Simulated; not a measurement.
Program: an electronic-structure code.

Input file:

```yaml
crystal:
  lattice:
    - [5.989001, 0.0, 0.0]
    - [-2.9945, 5.186628, 0.0]
    - [0.0, 0.0, 9.848303]
  atoms:
    - { symbol: Li, position: [0.32615618, 0.64382814, 0.88778216] }
    - { symbol: Li, position: [0.01281509, 0.04392524, 0.99493123] }
    - { symbol: Li, position: [0.00734475, -0.01427565, 0.50560244] }
    - { symbol: Li, position: [0.70108951, 0.36161924, 0.40283888] }
    - { symbol: Fe, position: [0.17858097, 0.84121404, 0.21290161], spin: 2.5 }
    - { symbol: Fe, position: [0.15376327, 0.33564986, 0.22410428], spin: 2.5 }
    - { symbol: Fe, position: [0.65179468, 0.84052633, 0.21912461], spin: 2.5 }
    - { symbol: Fe, position: [0.34801207, 0.17198841, 0.70663668], spin: 2.5 }
    - { symbol: Fe, position: [0.83271402, 0.67685342, 0.7147001], spin: 2.5 }
    - { symbol: Fe, position: [0.83320132, 0.17512955, 0.72776451], spin: 2.5 }
    - { symbol: Sn, position: [0.34089474, 0.66287091, 0.48310645] }
    - { symbol: Sn, position: [0.6623247, 0.33061083, 0.98883191] }
    - { symbol: O, position: [0.17166191, 0.86202843, 0.60602272] }
    - { symbol: O, position: [0.04361108, 0.50078449, 0.32451997] }
    - { symbol: O, position: [0.34780965, 0.68278791, 0.10954524] }
    - { symbol: O, position: [0.00662847, -0.00303522, 0.30611922] }
    - { symbol: O, position: [-0.0123542, -0.01503285, 0.81221629] }
    - { symbol: O, position: [0.15016194, 0.30111914, 0.59144755] }
    - { symbol: O, position: [0.43851819, 0.96365263, 0.33088727] }
    - { symbol: O, position: [0.52943466, 0.55573015, 0.32051783] }
    - { symbol: O, position: [0.29994263, 0.16815259, 0.08936443] }
    - { symbol: O, position: [0.6681179, 0.8170484, 0.59172242] }
    - { symbol: O, position: [0.49190851, 0.4473362, 0.82809944] }
    - { symbol: O, position: [0.53425555, 0.03859346, 0.86239531] }
    - { symbol: O, position: [0.68385379, 0.3623943, 0.59911465] }
    - { symbol: O, position: [0.86315941, 0.69534156, 0.09795046] }
    - { symbol: O, position: [0.98878998, 0.48719551, 0.82718798] }
    - { symbol: O, position: [0.86324529, 0.17401889, 0.11064665] }
magnetization:
  spin_polarized: true
basis:
  ecutwfc: 420.0
kpoints:
  mp_grid: { grid: [2, 2, 1] }
hamiltonian:
  xc: pbesol
scf:
  occupations: { method: fermi_dirac, width: 0.05 }
  lower_state_search: "off"
  max_iter: 69
md:
  timestep: 1.5
  n_steps: 25
  ensemble: nve
  temperature: 1170.0
  initial_velocities: maxwell_boltzmann
  seed: 140506
  friction: 0.01
  temperature_schedule: [{ n_steps: 10, end_temperature: 100.0 }]
```

Command:

```bash
$ dft run input.yaml --threads 2 --pin off --max-ram 5120MiB --backend cpu --events-out ev --progress --plain --runs-dir out
```

Problem. What happens when this is run?

Solution. The input was rejected before any iteration.

```
Error: invalid value for `md.friction`: only applies to ensemble: nvt_langevin or npt_langevin — drop it or switch ensemble
```

The PBEsol dynamics run behind this (28 atoms in its input) lasted 0.03 s of wall time on 2 threads of Intel Xeon Platinum 8488C (Sapphire Rapids). The host was shared, and the program was a development build.
